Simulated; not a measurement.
# CdBiO4: a trial structure relaxed

Aim: relax a trial structure of CdBiO4 and see where it ends.

Program: an electronic-structure code. Level of theory: DFT PBE, scalar-relativistic, plane waves, PAW. These are calculated values, not measurements.

## 1. The system as given

The structure is cubic, space group F-43m (No. 216). Conventional cell: a = 7.340 Å, b = 7.340 Å, c = 7.340 Å, α = 90.00°, β = 90.00°, γ = 90.00°. Cd (site symmetry -43m) has 12 O at 3.04 Å and 4 Bi at 3.18 Å as nearest neighbours. Around Bi (site symmetry -43m) lie 12 O at 3.04 Å and 4 Cd at 3.18 Å. O (site symmetry 3m) has 6 O at 2.59 to 2.60 Å and 3 Cd at 3.04 Å and 3 Bi at 3.04 Å as nearest neighbours.

Structure file:

```
CELL_PARAMETERS angstrom
0.00000 3.66983 3.66983
3.66983 0.00000 3.66983
3.66983 3.66983 0.00000
ATOMIC_POSITIONS crystal
Cd 0.00000 0.00000 0.00000
Bi 0.75000 0.75000 0.75000
O 0.87536 0.37488 0.37488
O 0.37488 0.37488 0.37488
O 0.37488 0.87536 0.37488
O 0.37488 0.37488 0.87536
```

A structure generator made this guess: species swapped into a database cell of LaLuAl4 (F-43m, No. 216), with Bi on the La sites, Cd on the Lu sites and O on the Al sites. Its size is a rough estimate.

## 2. Probe: one point on a coarse mesh

Contents of input.yaml:

```yaml
crystal:
  lattice:
    - [0.0, 3.66983215, 3.66983215]
    - [3.66983215, 0.0, 3.66983215]
    - [3.66983215, 3.66983215, 0.0]
  atoms:
    - { symbol: Cd, position: [0.0, 0.0, 0.0] }
    - { symbol: Bi, position: [0.75, 0.75, 0.75] }
    - { symbol: O, position: [0.87536398, 0.37487867, 0.37487867] }
    - { symbol: O, position: [0.37487867, 0.37487867, 0.37487867] }
    - { symbol: O, position: [0.37487867, 0.87536398, 0.37487867] }
    - { symbol: O, position: [0.37487867, 0.37487867, 0.87536398] }
basis:
  ecutwfc: 420
kpoints:
  mp_grid: { grid: [4, 4, 4] }
hamiltonian:
  xc: pbe
scf:
  occupations: { method: gaussian, width: 0.1 }
  lower_state_search: "off"
output:
  forces: true
  stress: true
  eigenvalues: true
```

On the command line:

```bash
$ dft run input.yaml --threads 1 --pin off --max-ram 2560MiB --backend cpu --events-out ev --progress --plain --runs-dir out
```

Output, shortened:

```text
[...]
SCF converged after 7 iterations
Free energy (F): -22904.788780 eV
[...]
E sigma→0 (E₀):  -22904.766625 eV
Entropy (-TS):   -0.044309 eV (-7.385 meV/atom)
Fermi energy:    7.003977 eV
[...]
--- Forces (eV/Å), atoms counted from 1 ---
  atom   1  Cd    -0.00000000     0.00000000     0.00000000
  atom   2  Bi     0.00000000    -0.00000000    -0.00000000
  atom   3  O     -0.01519009     0.01519009     0.01519009
  atom   4  O     -0.01519009    -0.01519009    -0.01519009
  atom   5  O      0.01519009    -0.01519009     0.01519009
  atom   6  O      0.01519009     0.01519009    -0.01519009
[...]
--- Stress (GPa, compression-positive) ---
      -15.602717      -0.000000       0.000000
        0.000000     -15.602717      -0.000000
        0.000000      -0.000000     -15.602717
  P = ⅓ Tr σ = -15.6027 GPa (-156.027 kbar)
--- Band table (eV; the first three rows and the last of 8) ---
[...]
```

Wall time 2.4 s (1 thread of Arm Neoverse V2, shared host); peak memory 0.32 GiB.

From the probe: pressure -15.6 GPa, largest force 0.03 eV/Å, gap on this mesh none (metal). A cheap, loose relaxation comes first.

## 3. Rough relaxation on the coarse mesh

Changes to input.yaml since step 2:

```diff
@@ -25 +25,6 @@
   eigenvalues: true
+relax:
+  adjacent_minimum: "off"
+  f_tol: 0.04
+  max_steps: 70
+  cell: { stress_tol: 0.4 }
```

On the command line:

```bash
$ dft run input.yaml --threads 1 --pin off --max-ram 2560MiB --backend cpu --events-out ev --progress --plain --runs-dir out
```

Output:

```text
Warning: RAYON_NUM_THREADS=1 ignored (pool sized by the plan → 1); use --threads N
Engine: dft, aarch64-unknown-linux-gnu
Pseudopotentials: kind: paw
Pseudopotential: Cd, paw, valence charge 20, recommended cutoff 420 eV (normal), Cd.paw
Pseudopotential: Bi, paw, valence charge 15, recommended cutoff 420 eV (normal), Bi.paw
Pseudopotential: O, paw, valence charge 6, recommended cutoff 420 eV (normal), O.paw
Functional definition: PBE
  parameter kappa = 0.804
  parameter beta = 0.06672455060314922
  exchange = pbe_x(kappa = kappa, mu = beta*pi^2/3)
  correlation = pbe_c(beta = beta)
Crystal: 6 atoms, lattice volume = 98.848 Å³
Basis set: ecut = 420 eV, 1917 PW (Γ), exchange–correlation on 72×72×72 points (8 copies of the dense FFT grid, shifted against one another)
Bands: 36, of which v1, the nominal top of the filled ones, is band 30 counted from 1 (29 counted from 0)
Symmetry: 24 space group operations
Space group: F-43m (ITA 216), of the structure as read, at distance tolerance 4.6e-5 Å
k-points: 8 of 64 (time reversal used)
Non-local potential: Cd, projectors of the file, l = 0: 3, l = 1: 2, l = 2: 2, l = 3: 1
Non-local potential: Bi, projectors of the file, l = 0: 2, l = 1: 2, l = 2: 2, l = 3: 2
Non-local potential: O, projectors of the file, l = 0: 2, l = 1: 2, l = 2: 1
PAW form: soft (Blöchl's): semilocal exchange-correlation on the pseudo side does not see the compensation charge
PAW one-centre angular grid: Cd, 590 points (default); XC on 64 Gauss nodes
PAW one-centre angular grid: Bi, 590 points (default); XC on 64 Gauss nodes
PAW one-centre angular grid: O, 110 points (default); XC on 64 Gauss nodes
Initial density: superposition of atomic densities (neutral atoms: chi_scale 0, normalization atom), corrected by the library's trained network
Initial wavefunctions: pseudopotential atomic-orbital guess
Functional: x = pbe(κ = 0.804, μ = 0.2195149727645171), c = pbe(β = 0.06672455060314922)
SCF iter   1: F=—  HF=-22904.804358 eV  |F-HF|=—  |Δ(HF+E_count)|=         —  Δρ=1.25e-2  dr2=9.56e-2  ethr=1.77e-3  ⟨swp⟩=6.6  Hψ=1066  notcnv=0
preconditioner: auto → Kerker (q_TF=auto, 2.503 Å⁻¹)  [metal: Δε(μ)=0.072 eV  Ē_g=12.111 eV  σ=0.100 eV  W_gap=0.36  n_scr=26 (ndim 8)  ℏωp=26.7 eV  f_vac=0.000  D(μ)=8.38/eV (n_scr^D=112)]
SCF iter   2: F=—  HF=-22904.792896 eV  |F-HF|=—  |Δ(HF+E_count)|=   1.15e-2  Δρ=4.02e-3  dr2=2.50e-2  ethr=1.62e-4  ⟨swp⟩=1.0  Hψ=352  notcnv=0
SCF iter   3: F=—  HF=-22904.789234 eV  |F-HF|=—  |Δ(HF+E_count)|=   3.66e-3  Δρ=1.25e-3  dr2=2.71e-3  ethr=4.23e-5  ⟨swp⟩=1.0  Hψ=286  notcnv=0
SCF iter   4: F=—  HF=-22904.788754 eV  |F-HF|=—  |Δ(HF+E_count)|=   4.80e-4  Δρ=3.13e-4  dr2=1.02e-4  ethr=4.60e-6  ⟨swp⟩=2.0  Hψ=354  notcnv=0
SCF iter   5: F=—  HF=-22904.788760 eV  |F-HF|=—  |Δ(HF+E_count)|=   6.69e-6  Δρ=1.26e-4  dr2=9.52e-6  ethr=1.73e-7  ⟨swp⟩=2.9  Hψ=481  notcnv=0
SCF iter   6: F=—  HF=-22904.788780 eV  |F-HF|=—  |Δ(HF+E_count)|=   1.97e-5  Δρ=2.22e-5  dr2=5.24e-7  ethr=1.61e-8  ⟨swp⟩=1.8  Hψ=292  notcnv=0
SCF iter   7: F=-22904.788780 eV  HF=-22904.788780 eV  |F-HF|=4.51e-8  |Δ(HF+E_count)|=   5.41e-8  Δρ=7.85e-6  dr2=5.94e-8  ethr=1.69e-10  ⟨swp⟩=7.0  Hψ=1270  notcnv=0
SCF 1 converged in 7 iterations: F = -22904.788780 eV  dr2 = 5.94e-8
relax step   1: F+E_penalty+E_count = -22904.78877984 eV  Δ(F+E_penalty+E_count) = +0.000e0 eV  max|allowed force component| = 1.519e-2 eV/Å  Δτ_max = 0.0000 Å  P = -15.603 GPa  Ω = 98.848 Å³  (7 SCF iters, dr2 threshold 1.00e-7 eV, accepted)
Crystal: 6 atoms, lattice volume = 85.085 Å³
Basis set: ecut = 420 eV, 1687 PW (Γ), exchange–correlation on 72×72×72 points (8 copies of the dense FFT grid, shifted against one another)
Initial density: handed on by an earlier stage of this run
Initial wavefunctions: those handed on with the density
iter 1 solved again at ethr=4.69e-4 eV; its pass at ethr=3.10e-3 eV (dr2=2.77e-1 eV) is discarded
SCF iter   1: F=—  HF=-22906.013604 eV  |F-HF|=—  |Δ(HF+E_count)|=         —  Δρ=1.53e-2  dr2=2.76e-1  ethr=4.69e-4  ⟨swp⟩=1.0  Hψ=1382  notcnv=0
preconditioner: auto → Kerker (q_TF=auto, 2.567 Å⁻¹)  [metal: Δε(μ)=0.094 eV  Ē_g=12.789 eV  σ=0.100 eV  W_gap=0.44  n_scr=26 (ndim 8)  ℏωp=28.7 eV  f_vac=0.000  D(μ)=6.96/eV (n_scr^D=64)]
SCF iter   2: F=—  HF=-22905.971892 eV  |F-HF|=—  |Δ(HF+E_count)|=   4.17e-2  Δρ=6.44e-3  dr2=7.77e-2  ethr=4.67e-4  ⟨swp⟩=1.0  Hψ=288  notcnv=0
SCF iter   3: F=—  HF=-22905.955338 eV  |F-HF|=—  |Δ(HF+E_count)|=   1.66e-2  Δρ=2.12e-3  dr2=5.23e-3  ethr=1.32e-4  ⟨swp⟩=1.0  Hψ=312  notcnv=0
SCF iter   4: F=—  HF=-22905.954183 eV  |F-HF|=—  |Δ(HF+E_count)|=   1.16e-3  Δρ=6.31e-4  dr2=2.28e-4  ethr=8.86e-6  ⟨swp⟩=2.5  Hψ=441  notcnv=0
SCF iter   5: F=—  HF=-22905.954224 eV  |F-HF|=—  |Δ(HF+E_count)|=   4.07e-5  Δρ=2.04e-4  dr2=2.58e-5  ethr=3.87e-7  ⟨swp⟩=2.0  Hψ=439  notcnv=0
SCF iter   6: F=—  HF=-22905.954237 eV  |F-HF|=—  |Δ(HF+E_count)|=   1.29e-5  Δρ=4.94e-5  dr2=1.29e-6  ethr=4.38e-8  ⟨swp⟩=2.0  Hψ=440  notcnv=0
SCF iter   7: F=-22905.954237 eV  HF=-22905.954237 eV  |F-HF|=9.58e-8  |Δ(HF+E_count)|=   1.51e-7  Δρ=1.11e-5  dr2=1.61e-7  ethr=1.02e-9  ⟨swp⟩=7.4  Hψ=1174  notcnv=0
SCF 2 converged in 7 iterations: F = -22905.954237 eV  dr2 = 1.61e-7
relax step   2: F+E_penalty+E_count = -22905.95423675 eV  Δ(F+E_penalty+E_count) = -1.165e0 eV  max|allowed force component| = 1.742e-2 eV/Å  Δτ_max = 0.0020 Å  P = -9.286 GPa  Ω = 85.085 Å³  energy of the carried Pulay correction = +5.042e-2 eV  (7 SCF iters, dr2 threshold 6.00e-7 eV, accepted)
Crystal: 6 atoms, lattice volume = 72.749 Å³
Basis set: ecut = 420 eV, 1411 PW (Γ), exchange–correlation on 72×72×72 points (8 copies of the dense FFT grid, shifted against one another)
iter 1 solved again at ethr=3.13e-4 eV; its pass at ethr=3.10e-3 eV (dr2=1.85e-1 eV) is discarded
SCF iter   1: F=—  HF=-22906.283713 eV  |F-HF|=—  |Δ(HF+E_count)|=         —  Δρ=1.35e-2  dr2=1.84e-1  ethr=3.13e-4  ⟨swp⟩=1.0  Hψ=1455  notcnv=0
preconditioner: auto → Kerker (q_TF=auto, 2.635 Å⁻¹)  [metal: Δε(μ)=0.084 eV  Ē_g=13.573 eV  σ=0.100 eV  W_gap=0.41  n_scr=14 (ndim 8)  ℏωp=31.1 eV  f_vac=0.000  D(μ)=5.86/eV (n_scr^D=64)]
SCF iter   2: F=—  HF=-22906.251760 eV  |F-HF|=—  |Δ(HF+E_count)|=   3.20e-2  Δρ=6.51e-3  dr2=5.89e-2  ethr=3.11e-4  ⟨swp⟩=1.0  Hψ=288  notcnv=0
SCF iter   3: F=—  HF=-22906.236908 eV  |F-HF|=—  |Δ(HF+E_count)|=   1.49e-2  Δρ=1.90e-3  dr2=3.62e-3  ethr=9.98e-5  ⟨swp⟩=1.0  Hψ=312  notcnv=0
SCF iter   4: F=—  HF=-22906.236212 eV  |F-HF|=—  |Δ(HF+E_count)|=   6.95e-4  Δρ=5.35e-4  dr2=1.47e-4  ethr=6.13e-6  ⟨swp⟩=2.5  Hψ=436  notcnv=0
SCF iter   5: F=—  HF=-22906.236229 eV  |F-HF|=—  |Δ(HF+E_count)|=   1.63e-5  Δρ=1.59e-4  dr2=9.18e-6  ethr=2.49e-7  ⟨swp⟩=2.0  Hψ=470  notcnv=0
SCF iter   6: F=-22906.236235 eV  HF=-22906.236235 eV  |F-HF|=6.00e-8  |Δ(HF+E_count)|=   5.93e-6  Δρ=2.18e-5  dr2=2.63e-7  ethr=1.02e-9  ⟨swp⟩=5.6  Hψ=1463  notcnv=0
SCF 3 converged in 6 iterations: F = -22906.236235 eV  dr2 = 2.63e-7
relax step   3: F+E_penalty+E_count = -22906.23623472 eV  Δ(F+E_penalty+E_count) = -2.820e-1 eV  max|allowed force component| = 2.857e-3 eV/Å  Δτ_max = 0.0045 Å  P = +5.554 GPa  Ω = 72.749 Å³  energy of the carried Pulay correction = +1.025e-1 eV  (6 SCF iters, dr2 threshold 6.00e-7 eV, accepted)
[... 11 lines left out ...]
relax step   4: F+E_penalty+E_count = -22906.27218973 eV  Δ(F+E_penalty+E_count) = -3.596e-2 eV  max|allowed force component| = 3.324e-3 eV/Å  Δτ_max = 0.0010 Å  P = -1.036 GPa  Ω = 76.922 Å³  energy of the carried Pulay correction = +8.407e-2 eV  (6 SCF iters, dr2 threshold 6.00e-7 eV, accepted)
[... 11 lines left out ...]
relax step   5: F+E_penalty+E_count = -22906.27782663 eV  Δ(F+E_penalty+E_count) = -5.637e-3 eV  max|allowed force component| = 3.692e-4 eV/Å  Δτ_max = 0.0005 Å  P = -0.017 GPa  Ω = 76.186 Å³  energy of the carried Pulay correction = +8.726e-2 eV  (6 SCF iters, dr2 threshold 6.00e-7 eV, accepted)
[... 11 lines left out ...]
relax step   6: F+E_penalty+E_count = -22906.25072523 eV  Δ(F+E_penalty+E_count) = +2.710e-2 eV  max|allowed force component| = 3.215e-4 eV/Å  Δτ_max = 0.0000 Å  P = -0.684 GPa  Ω = 76.186 Å³  stress off target by 6.84e-1 GPa  SCF on the basis re-selected at this cell (its energy is not comparable with the rows above)  (6 SCF iters)
[... 13 lines left out ...]
relax step   7: F+E_penalty+E_count = -22906.25378836 eV  Δ(F+E_penalty+E_count) = -3.063e-3 eV  max|allowed force component| = 5.150e-4 eV/Å  Δτ_max = 0.0001 Å  P = +0.022 GPa  Ω = 75.717 Å³  energy of the carried Pulay correction = +2.090e-3 eV  (6 SCF iters, dr2 threshold 6.00e-7 eV, accepted)
iter 1 solved again at ethr=7.63e-8 eV; its pass at ethr=3.10e-3 eV (dr2=4.50e-5 eV) is discarded
SCF iter   1: F=—  HF=-22906.251673 eV  |F-HF|=—  |Δ(HF+E_count)|=         —  Δρ=5.61e-5  dr2=3.76e-7  ethr=7.63e-8  ⟨swp⟩=4.1  Hψ=1887  notcnv=0
preconditioner: auto → Kerker (q_TF=auto, 2.617 Å⁻¹)  [metal: Δε(μ)=0.079 eV  Ē_g=13.292 eV  σ=0.100 eV  W_gap=0.39  n_scr=14 (ndim 8)  ℏωp=30.5 eV  f_vac=0.000  D(μ)=6.26/eV (n_scr^D=64)]
SCF iter   2: F=—  HF=-22906.251721 eV  |F-HF|=—  |Δ(HF+E_count)|=   4.84e-5  Δρ=2.77e-5  dr2=7.37e-8  ethr=6.37e-10  ⟨swp⟩=2.0  Hψ=486  notcnv=0
SCF iter   3: F=—  HF=-22906.251721 eV  |F-HF|=—  |Δ(HF+E_count)|=   1.74e-7  Δρ=4.22e-6  dr2=3.94e-9  ethr=1.25e-10  ⟨swp⟩=2.0  Hψ=451  notcnv=0
iter 4 did not close the SCF: its close was put off for the readings that it lacked (scf_convergence_deferred on its scf_iter line)
SCF iter   4: F=-22906.251721 eV  HF=-22906.251721 eV  |F-HF|=7.28e-11  |Δ(HF+E_count)|=   4.32e-9  Δρ=5.48e-7  dr2=1.05e-10  ethr=6.69e-12  ⟨swp⟩=2.9  Hψ=563  notcnv=0
iter 5 did not close the SCF: its close was put off for the readings that it lacked (scf_convergence_deferred on its scf_iter line)
SCF iter   5: F=-22906.251721 eV  HF=-22906.251721 eV  |F-HF|=0.00e0  |Δ(HF+E_count)|=  2.91e-11  Δρ=1.62e-7  dr2=1.09e-11  ethr=1.00e-12  ⟨swp⟩=2.0  Hψ=324  notcnv=0
SCF iter   6: F=-22906.251721 eV  HF=-22906.251721 eV  |F-HF|=0.00e0  |Δ(HF+E_count)|=  7.28e-12  Δρ=4.26e-8  dr2=1.63e-12  ethr=1.00e-12  ⟨swp⟩=1.1  Hψ=610  notcnv=0
SCF 8 converged in 6 iterations: F = -22906.251721 eV  dr2 = 1.63e-12
relax step   8: F+E_penalty+E_count = -22906.25172131 eV  Δ(F+E_penalty+E_count) = +2.067e-3 eV  max|allowed force component| = 5.919e-4 eV/Å  Δτ_max = 0.0000 Å  P = +0.000 GPa  Ω = 75.717 Å³  stress off target by 2.60e-4 GPa  SCF on the basis re-selected at this cell (its energy is not comparable with the rows above)  (6 SCF iters)
basis re-selected at this cell: Δ(F+E_penalty+E_count) = +2.067e-3 eV, ΔP = -0.021 GPa vs the last step (what re-selecting the basis moved, of the pressure what is left beyond the Pulay correction that the steps carried, after the strain that the cell walked since its last selection, with what the two solves' SCF thresholds leave and, on support functions, any second-order correction that the steps lacked; it is no measure of the basis error at this ecutwfc). This SCF's stress stands 2.60e-4 GPa from its target on what of the cell is left free (relax.cell.stress_tol is 4.00e-1 GPa) and its largest allowed force component is 5.92e-4 eV/Å (relax.f_tol is 4.00e-2 eV/Å): within both
SCF converged after 6 iterations
Free energy (F): -22906.251721 eV
Harris-Foulkes:  -22906.251721 eV  (|F-HF|=0.00e0)
Internal energy: -22906.220419 eV  (E = F + TS)
E sigma→0 (E₀):  -22906.236070 eV
Entropy (-TS):   -0.031302 eV (-5.217 meV/atom)
Fermi energy:    11.232106 eV
--- Per-component energies (eV) ---
  E_band       = -456.299308
  E_kinetic    = 1484.134427
  E_local      = -5214.405461  (includes V_loc(G=0)·N_el)
  E_nonlocal   = 791.213123
  E_hartree    = 2090.294016
  E_xc         = -617.726866
  E_vxc        = -734.903572  (∫ρ·V_xc dr)
  E_paw        = -15372.592775  (= ΣΔE_a)
  E_vpaw       = -962.934520  (= ΣTr[D̂ρ^β])
  E_aug_tail   = 0.008634  (compensation charges beyond the density's cutoff)
  E_ewald      = -6067.145517
  E_smearing   = -0.031302  (= −TS)
  E_closure    = -0.000000  (closes the sum)
  Σ components = -22906.251721   (vs F -22906.251721, Δ=0.00e0)
--- Forces (eV/Å), atoms counted from 1 ---
  atom   1  Cd    -0.00000000    -0.00000000     0.00000000
  atom   2  Bi     0.00000000     0.00000000    -0.00000000
  atom   3  O      0.00059187    -0.00059187    -0.00059187
  atom   4  O      0.00059187     0.00059187     0.00059187
  atom   5  O     -0.00059187     0.00059187    -0.00059187
  atom   6  O     -0.00059187    -0.00059187     0.00059187
  max |Σ_I F_I| component: 1.08e-16 eV/Å
--- Stress (GPa, compression-positive) ---
        0.000260       0.000000       0.000000
        0.000000       0.000260      -0.000000
        0.000000      -0.000000       0.000260
  P = ⅓ Tr σ = 0.0003 GPa (0.003 kbar)
--- Band table (eV; the first three rows and the last of 8) ---
  k-point 0: bands = ["-91.3546", "-52.4275", "-52.4275", "-52.4275", "-12.2367", "-12.2367", "-12.2367", "-12.1907", "-12.1907", "-7.7546", "-4.9345", "-4.9345", "-4.9345", "0.9641", "2.4714", "2.4714", "2.4714", "2.6275", "2.6275", "5.6867", "6.7809", "6.7809", "6.7809", "8.3583", "8.3583", "11.0559", "11.0559", "11.0559", "11.7175", "11.7175", "11.7175", "12.3675", "12.3675", "12.3675", "12.8010", "20.1307"]
  k-point 1: bands = ["-91.3546", "-52.4275", "-52.4275", "-52.4275", "-12.2379", "-12.2341", "-12.2341", "-12.1921", "-12.1921", "-7.4594", "-5.3293", "-4.9481", "-4.9481", "0.4797", "2.4787", "2.4787", "2.7118", "2.7118", "2.8789", "6.0925", "6.8448", "6.8448", "7.1254", "8.1270", "8.1270", "10.4438", "10.5110", "10.5110", "11.0719", "11.1596", "11.7518", "11.7518", "13.2076", "13.2076", "15.6692", "19.2857"]
  k-point 2: bands = ["-91.3546", "-52.4275", "-52.4275", "-52.4275", "-12.2393", "-12.2316", "-12.2316", "-12.1934", "-12.1934", "-6.9852", "-5.9020", "-4.9620", "-4.9620", "0.2173", "2.5640", "2.5640", "2.7263", "2.7263", "2.9109", "6.4904", "6.6162", "6.6162", "7.8723", "8.7694", "8.7694", "9.4555", "9.4555", "9.6312", "11.0225", "11.0878", "11.7833", "11.7833", "14.0298", "14.0298", "15.0634", "19.9292"]
  k-point 7: bands = ["-91.3546", "-52.4275", "-52.4275", "-52.4275", "-12.2405", "-12.2310", "-12.2261", "-12.2025", "-12.1905", "-6.3636", "-6.3585", "-5.0821", "-5.0587", "-0.0781", "2.6258", "2.6310", "2.7320", "2.8066", "3.0894", "5.3261", "7.0650", "7.2927", "8.5831", "8.5906", "9.0072", "9.0326", "9.2560", "10.2478", "10.2616", "11.3755", "11.3975", "12.4620", "13.1861", "13.5384", "16.4065", "19.4366"]
--- Relaxed structure (6 steps of the walk, 6 accepted, 2 SCFs on fresh bases) ---
  F+E_penalty+E_count = -22906.25172131 eV   max|allowed force component| = 5.919e-4 eV/Å   (the final SCF, on the basis selected at the relaxed cell)
  cell:  # Å, volume = 75.7173 Å³
    - [-5.154845720128544e-33, 3.3578013862925293, 3.3578013862925293]
    - [3.3578013862925293, 3.19945461331008e-33, 3.3578013862925293]
    - [3.3578013862925293, 3.3578013862925293, -5.1187403203794796e-33]
  atoms:
    - { symbol: Cd, position: [4.855994747538089e-17, 4.857964323853244e-17, 4.85944150608961e-17] }
    - { symbol: Bi, position: [0.7500000000000001, 0.7500000000000001, 0.7500000000000001] }
    - { symbol: O, position: [0.8768167059308948, 0.37439443135636863, 0.37439443135636874] }
    - { symbol: O, position: [0.37439443135636863, 0.37439443135636863, 0.37439443135636863] }
    - { symbol: O, position: [0.37439443135636863, 0.8768167059308948, 0.37439443135636874] }
    - { symbol: O, position: [0.37439443135636863, 0.37439443135636863, 0.8768167059308948] }
```

Wall time 21 s (1 thread of Arm Neoverse V2, shared host); peak memory 0.34 GiB.

Relaxation path:

| step | energy from step 1 (eV/cell) | largest force component (eV/Å) | pressure (GPa) | volume (Å³) |
| --- | --- | --- | --- | --- |
| 1 | 0.0000 | 0.0152 | -15.60 | 98.85 |
| 2 | -1.1655 | 0.0174 | -9.29 | 85.08 |
| 3 | -1.4475 | 0.0029 | 5.55 | 72.75 |
| 4 | -1.4834 | 0.0033 | -1.04 | 76.92 |
| 5 | -1.4890 | 0.0004 | -0.02 | 76.19 |
| 6 | -1.4619 | 0.0003 | -0.68 | 76.19 |
| 7 | -1.4650 | 0.0005 | 0.02 | 75.72 |
| 8 | -1.4629 | 0.0006 | 0.00 | 75.72 |

Step 1 is the start. Steps 6, 8 each repeat the geometry before them on a plane-wave basis chosen anew, so the energy can jump there without any move.

Lengths and angles in the start's conventional setting:

|  | before | after | change |
| --- | --- | --- | --- |
| a (Å) | 7.340 | 6.716 | -8.5 % |
| b (Å) | 7.340 | 6.716 | -8.5 % |
| c (Å) | 7.340 | 6.716 | -8.5 % |
| volume (Å³/atom) | 16.47 | 12.62 | -23.4 % |
| shortest distance (Å) | 2.592 | 2.363 | -8.9 % |
| space group (0.01 Å) | F-43m | F-43m | same |

Forces and stress were held to the start's 24 operations: a distortion of lower symmetry was not tested.

(Part 1 of 2 ends here.)
